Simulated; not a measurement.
# SiGeS (singlet): one geometry, many settings

What do other methods and options give for SiGeS (singlet) at this geometry, and how long do they take?

The runs use an electronic-structure code, Gaussian basis; the settings change from run to run.

26 further runs of the same task are left out: 2 for a known fault of the program, 12 that didn't finish, 12 set aside as unsound or not needed.

### Step 1. The geometry

The geometry is a PBE0/def2-TZVP stationary point (not a proven minimum) of the parent state, kept for this charge and spin. No spin-orbit coupling is included. The filled d shell of Ge may be among the frozen orbitals whatever the setting's name suggests; the logs give the count.

3 atoms, charge 0, spin multiplicity 1.

Atoms are counted from 1 here; the program's logs count them from 0.

Bond lengths: Ge1–Si2 2.313 Å, Si2–S3 1.935 Å. Angles: Ge1–Si2–S3 180.0°.

### Step 2. CCSDTQ on RHF/STO-3G

in.yaml

```yaml
crystal:
  periodic: [false, false, false]
  atoms:
    - {symbol: Ge, position_ang: [0.000000, 0.000000, 2.186933]}
    - {symbol: Si, position_ang: [0.000000, 0.000000, -0.125967]}
    - {symbol: S, position_ang: [0.000000, 0.000000, -2.060967]}
basis:
  gaussian: {orbitals: STO-3G}
magnetization: {spin_polarized: false}
hamiltonian: {pseudopotentials: {relativity: scalar}}
correlation: {method: ccsdtq, electrons: outside_noble_gas}
output: {forces: true}
```

Command:

```
$ dft run in.yaml --threads 1 --pin off --events-out ev --progress --plain --max-ram 2393MiB
```

What it wrote, cut to the lines that bear on the results:

```text
Functional definition: HF
  name "HF"
  cite "Fock, Z. Phys. 61, 126 (1930) doi:10.1007/BF01340294"
  parent pbe
[...]
522 factors; integrals over basis functions are off by at most 4.1e-8 eV
[...]
mean field -74789.76217635 eV, -2748.4730656595 hartree, gradient 5.5e-6 eV, S^2 0.000000; 4 other end points of the search recorded, 0 dependent functions left out; unrestricted orbitals would lower it
24 core orbitals not correlated, not the lowest: weight in the atoms' cores, before any rotation towards them, 0.964 or more for the frozen orbitals, at most 0.056 for the correlated occupied ones
reference -74789.76217635 eV, -2748.4730656595 hartree; 7, 7 occupied and 5, 5 virtual orbitals, 522 factors
second order -3.44861095 eV of doubles, -0.00000000 eV of singles
cycle   1  -3.43091514 eV  change    1.8e-2 eV  update   1.9e-1
[...]
cycle  37  -4.40155259 eV  change    7.8e-7 eV  update   1.0e-6
WARN: these amplitudes may be one of several solutions (largest doubles amplitude 0.84, level shift 0.00 eV)
[...]
Total energy: -74794.16372895 eV, -2748.6348197338 hartree
Relativity: scalar
Atom 0 at     0.000000     0.000000     2.186933 Å, force    -0.000000    -0.000000    -1.922269 eV/Å
Atom 1 at     0.000000     0.000000    -0.125967 Å, force     0.000000     0.000000     2.563789 eV/Å
Atom 2 at     0.000000     0.000000    -2.060967 Å, force     0.000000     0.000000    -0.641520 eV/Å
Dipole moment:    -0.000000    -0.000000     0.030787 e Å
```

Wall time 23 s (1 thread of Arm Neoverse N1, shared host).

From the report: correlation -4.4016 eV; T1 0.038; largest double amplitude 0.84. The report flags that the cluster equations may have other roots.

### Step 3. CCSD on RHF/cc-pVDZ

in.yaml

```yaml
crystal:
  periodic: [false, false, false]
  atoms:
    - {symbol: Ge, position_ang: [0.000000, 0.000000, 2.186933]}
    - {symbol: Si, position_ang: [0.000000, 0.000000, -0.125967]}
    - {symbol: S, position_ang: [0.000000, 0.000000, -2.060967]}
basis:
  gaussian: {orbitals: cc-pVDZ}
magnetization: {spin_polarized: false}
correlation: {method: ccsd, electrons: valence, diis_vectors: 1}
output: {forces: true}
```

Same command.

What it wrote, cut to the lines that bear on the results:

```text
Functional definition: HF
  name "HF"
  cite "Fock, Z. Phys. 61, 126 (1930) doi:10.1007/BF01340294"
  parent pbe
[...]
706 factors; integrals over basis functions are off by at most 7.8e-4 eV
[...]
mean field -75150.97339808 eV, -2761.7473332201 hartree, gradient 8.6e-6 eV, S^2 0.000000; 3 other end points of the search recorded, 0 dependent functions left out; unrestricted orbitals would lower it
[...]
19 core orbitals not correlated: weight in the atoms' cores, before any rotation towards them, 1.000 or more for the frozen orbitals, at most 0.000 for the correlated occupied ones
reference -75150.97339808 eV, -2761.7473332201 hartree; 12, 12 occupied and 32, 32 virtual orbitals, 706 factors
second order -7.99152011 eV of doubles, -0.00000000 eV of singles
cycle   1  -8.41949651 eV  change   -4.3e-1 eV  update   1.2e-1
[...]
cycle  26  -8.88545304 eV  change   -2.9e-6 eV  update   3.0e-6
[...]
Total energy: -75159.85885113 eV, -2762.0738675967 hartree
Atom 0 at     0.000000     0.000000     2.186933 Å, force     0.000000    -0.000000     0.365772 eV/Å
Atom 1 at     0.000000     0.000000    -0.125967 Å, force    -0.000000     0.000000     0.774351 eV/Å
Atom 2 at     0.000000     0.000000    -2.060967 Å, force     0.000000    -0.000000    -1.140123 eV/Å
Dipole moment:    -0.000000     0.000000     0.387310 e Å
```

Run time: 11 s. Hardware: 1 thread of Arm Neoverse N1, shared host.

From the report: correlation -8.8855 eV; T1 0.022; largest double amplitude 0.12.

### Step 4. CASSCF(2,3)/6-31G

in.yaml

```yaml
crystal:
  periodic: [false, false, false]
  atoms:
    - {symbol: Ge, position_ang: [0.000000, 0.000000, 2.186933]}
    - {symbol: Si, position_ang: [0.000000, 0.000000, -0.125967]}
    - {symbol: S, position_ang: [0.000000, 0.000000, -2.060967]}
basis:
  gaussian: {orbitals: 6-31G}
correlation: {active_space: {window: {electrons: 2, orbitals: 3}}}
```

Launched as before.

What it wrote:

```text
Functional definition: HF
  name "HF"
  cite "Fock, Z. Phys. 61, 126 (1930) doi:10.1007/BF01340294"
  parent pbe
  exchange = exact_x
  correlation = 0
530 factors; integrals over basis functions are off by at most 1.3e-4 eV
mean field evaluation 1: about -75138.1902 eV, gradient 1.8e1 eV
mean field evaluation 2: about -75138.1942 eV, gradient 1.8e1 eV
mean field evaluation 4: about -75139.7707 eV, gradient 1.6e0 eV
mean field evaluation 8: about -75139.7942 eV, gradient 5.3e-4 eV
mean field evaluation 16: about -75139.1541 eV, gradient 8.6e0 eV
mean field evaluation 32: about -75139.7651 eV, gradient 1.4e0 eV
mean field -75139.79417664 eV, -2761.3365044099 hartree, gradient 4.5e-6 eV, S^2 0.000000; 2 other end points of the search recorded, 0 dependent functions left out
reference -75139.79417664 eV, -2761.3365044099 hartree; 31, 31 occupied and 24, 24 virtual orbitals, 530 factors
state -75140.36383453 eV, -2761.3574389509 hartree
the orbitals are reached from a further start. From the first start the search ends at -75140.35752328 eV, -2761.3572070169 hartree
Total energy: -75140.36383453 eV, -2761.3574389509 hartree
```

Wall time 16 s (1 thread of Arm Neoverse N1, shared host).

From the report: 9 determinants; active occupations 1.68, 0.23, 0.09.

### Step 5. HF/STO-3G

Edit in.yaml of step 4 so:

```diff
@@ -7,3 +7,7 @@
 basis:
-  gaussian: {orbitals: 6-31G}
-correlation: {active_space: {window: {electrons: 2, orbitals: 3}}}
+  gaussian: {orbitals: STO-3G}
+magnetization: {spin_polarized: false}
+hamiltonian: {xc: hf}
+accuracy: high
+scf: {lower_state_search: off}
+output: {orbitals: {seedname: orbitals}}
```

Same command.

What it wrote:

```text
Functional definition: HF
  name "HF"
  cite "Fock, Z. Phys. 61, 126 (1930) doi:10.1007/BF01340294"
  parent pbe
  exchange = exact_x
  correlation = 0
these checks for a lower state are left out or cut short: stability, starts, cluster_reference, orbital_swaps, neighbouring_geometries, increment
546 factors; integrals over basis functions are off by at most 1.1e-8 eV
mean field evaluation 1: about -74293.9881 eV, gradient 2.5e1 eV
mean field evaluation 2: about -74294.0145 eV, gradient 2.5e1 eV
mean field evaluation 4: about -74296.9494 eV, gradient 1.5e0 eV
mean field evaluation 8: about -74296.9750 eV, gradient 8.5e-4 eV
mean field -74296.97353797 eV, -2730.3634172229 hartree, gradient 5.6e-8 eV, S^2 0.000000; 0 other end points of the search recorded, 0 dependent functions left out
reference -74296.97353797 eV, -2730.3634172229 hartree; 31, 31 occupied and 5, 5 virtual orbitals, 546 factors
Total energy: -74296.97353797 eV, -2730.3634172229 hartree
Checks for a lower state left out: stability, starts, cluster_reference, orbital_swaps, neighbouring_geometries, increment
```

Run time: 0.54 s. Hardware: 1 thread of Arm Neoverse N1, shared host.

### Step 6. CCSD(T) on UHF/cc-pVDZ

in.yaml

```yaml
crystal:
  periodic: [false, false, false]
  atoms:
    - {symbol: Ge, position_ang: [0.000000, 0.000000, 2.186933]}
    - {symbol: Si, position_ang: [0.000000, 0.000000, -0.125967]}
    - {symbol: S, position_ang: [0.000000, 0.000000, -2.060967]}
basis:
  gaussian: {orbitals: cc-pVDZ}
magnetization: {spin_polarized: true, initial_magnetization: 0}
correlation: {method: ccsd_t, electrons: outside_noble_gas}
scf: {lower_state_search: off}
output: {forces: true}
```

Launched as before.

What it wrote, cut to the lines that bear on the results:

```text
Functional definition: HF
  name "HF"
  cite "Fock, Z. Phys. 61, 126 (1930) doi:10.1007/BF01340294"
  parent pbe
[...]
706 factors; integrals over basis functions are off by at most 7.8e-4 eV
[...]
mean field -75151.84244507 eV, -2761.7792701079 hartree, gradient 5.6e-6 eV, S^2 1.019979; 2 other end points of the search recorded, 0 dependent functions left out
24 core orbitals not correlated: weight in the atoms' cores, before any rotation towards them, 1.000 or more for the frozen orbitals, at most 0.000 for the correlated occupied ones
reference -75151.84244507 eV, -2761.7792701079 hartree; 7, 7 occupied and 32, 32 virtual orbitals, 706 factors
second order -7.16084530 eV of doubles, -0.00000000 eV of singles
cycle   1  -7.62055874 eV  change   -4.6e-1 eV  update   1.2e-1
[...]
cycle  18  -8.03700900 eV  change   -2.6e-7 eV  update   3.3e-7
perturbative correction -0.45428577 eV, -0.0166946941 hartree
[...]
Total energy: -75160.33373984 eV, -2762.0913194350 hartree
Atom 0 at     0.000000     0.000000     2.186933 Å, force     0.000000     0.000000     0.611317 eV/Å
Atom 1 at     0.000000     0.000000    -0.125967 Å, force    -0.000000    -0.000000     0.654007 eV/Å
Atom 2 at     0.000000     0.000000    -2.060967 Å, force     0.000000    -0.000000    -1.265325 eV/Å
Dipole moment:    -0.000000    -0.000000     0.252694 e Å
Checks for a lower state left out: starts, cluster_reference, orbital_swaps, neighbouring_geometries, increment
```

It took 17 s on 1 thread of Arm Neoverse N1, shared host.

From the report: ⟨S²⟩ of the determinant 1.020 (pure singlet: 0.00); correlation -8.4913 eV; T1 0.028; largest double amplitude 0.11. The determinant is far from a pure spin state, so its energy mixes those of several spin states (harmless only where they are near-degenerate, as at dissociation).

### Step 7. CCSD(T) on UHF/def2-mTZVP

Edit in.yaml of step 6 so:

```diff
@@ -7,6 +7,5 @@
 basis:
-  gaussian: {orbitals: cc-pVDZ}
+  gaussian: {orbitals: def2-mTZVP}
 magnetization: {spin_polarized: true, initial_magnetization: 0}
 correlation: {method: ccsd_t, electrons: outside_noble_gas}
-scf: {lower_state_search: off}
-output: {forces: true}
+scf: {omitted_lower_state_checks: [cluster_reference]}
```

Launched as before.

What it wrote, cut to the lines that bear on the results:

```text
Functional definition: HF
  name "HF"
  cite "Fock, Z. Phys. 61, 126 (1930) doi:10.1007/BF01340294"
  parent pbe
[...]
713 factors; integrals over basis functions are off by at most 8.4e-4 eV
[...]
mean field -75152.48170073 eV, -2761.8027623201 hartree, gradient 1.7e-6 eV, S^2 1.018026; 17 other end points of the search recorded, 0 dependent functions left out
24 core orbitals not correlated: weight in the atoms' cores, before any rotation towards them, 1.000 or more for the frozen orbitals, at most 0.000 for the correlated occupied ones
reference -75152.48170073 eV, -2761.8027623201 hartree; 7, 7 occupied and 49, 49 virtual orbitals, 713 factors
second order -7.19849342 eV of doubles, -0.00000000 eV of singles
cycle   1  -7.61840987 eV  change   -4.2e-1 eV  update   1.2e-1
[...]
cycle  14  -8.03390313 eV  change  -5.9e-10 eV  update   1.2e-5
perturbative correction -0.48141510 eV, -0.0176916787 hartree
WARN: the results are in doubt because among natural orbitals full CI differs from the method by +0.535 eV
Total energy: -75160.99701896 eV, -2762.1156944934 hartree
In doubt: among natural orbitals full CI differs from the method by +0.535 eV
Checks for a lower state left out: cluster_reference
```

Run time: 41 s. Hardware: 1 thread of Arm Neoverse N1, shared host.

From the report: ⟨S²⟩ of the determinant 1.018 (pure singlet: 0.00); correlation -8.5153 eV; T1 0.027; largest double amplitude 0.11. The determinant is far from a pure spin state, so its energy mixes those of several spin states (harmless only where they are near-degenerate, as at dissociation). Mind the lines of doubt at the end of the log.

### Step 8. The runs in one table

 † marks a result that the program doubts.

```
                                  level         correlated  functions  energy (eV)    time
CCSDTQ on RHF/STO-3G (relativity set) †  outside noble gas         36  -74794.1637    23 s
                    CCSD on RHF/cc-pVDZ            valence         63  -75159.8589    11 s
                      CASSCF(2,3)/6-31G                            55  -75140.3638    16 s
                              HF/STO-3G                            36  -74296.9735  0.54 s
                 CCSD(T) on UHF/cc-pVDZ  outside noble gas         63  -75160.3337    17 s
            CCSD(T) on UHF/def2-mTZVP †  outside noble gas         80  -75160.9970    41 s
```

### Step 9. Outcome

```
quantity                              value
    runs                                  6
quickest                  HF/STO-3G, 0.54 s
 slowest  CCSD(T) on UHF/def2-mTZVP †, 41 s
```

**Reading.** Total energies in different bases, with other cores or another treatment of relativity can't be set against each other. CCSD(T) on UHF/def2-mTZVP † took 75 times as long as HF/STO-3G; the jobs differ in more than the method.
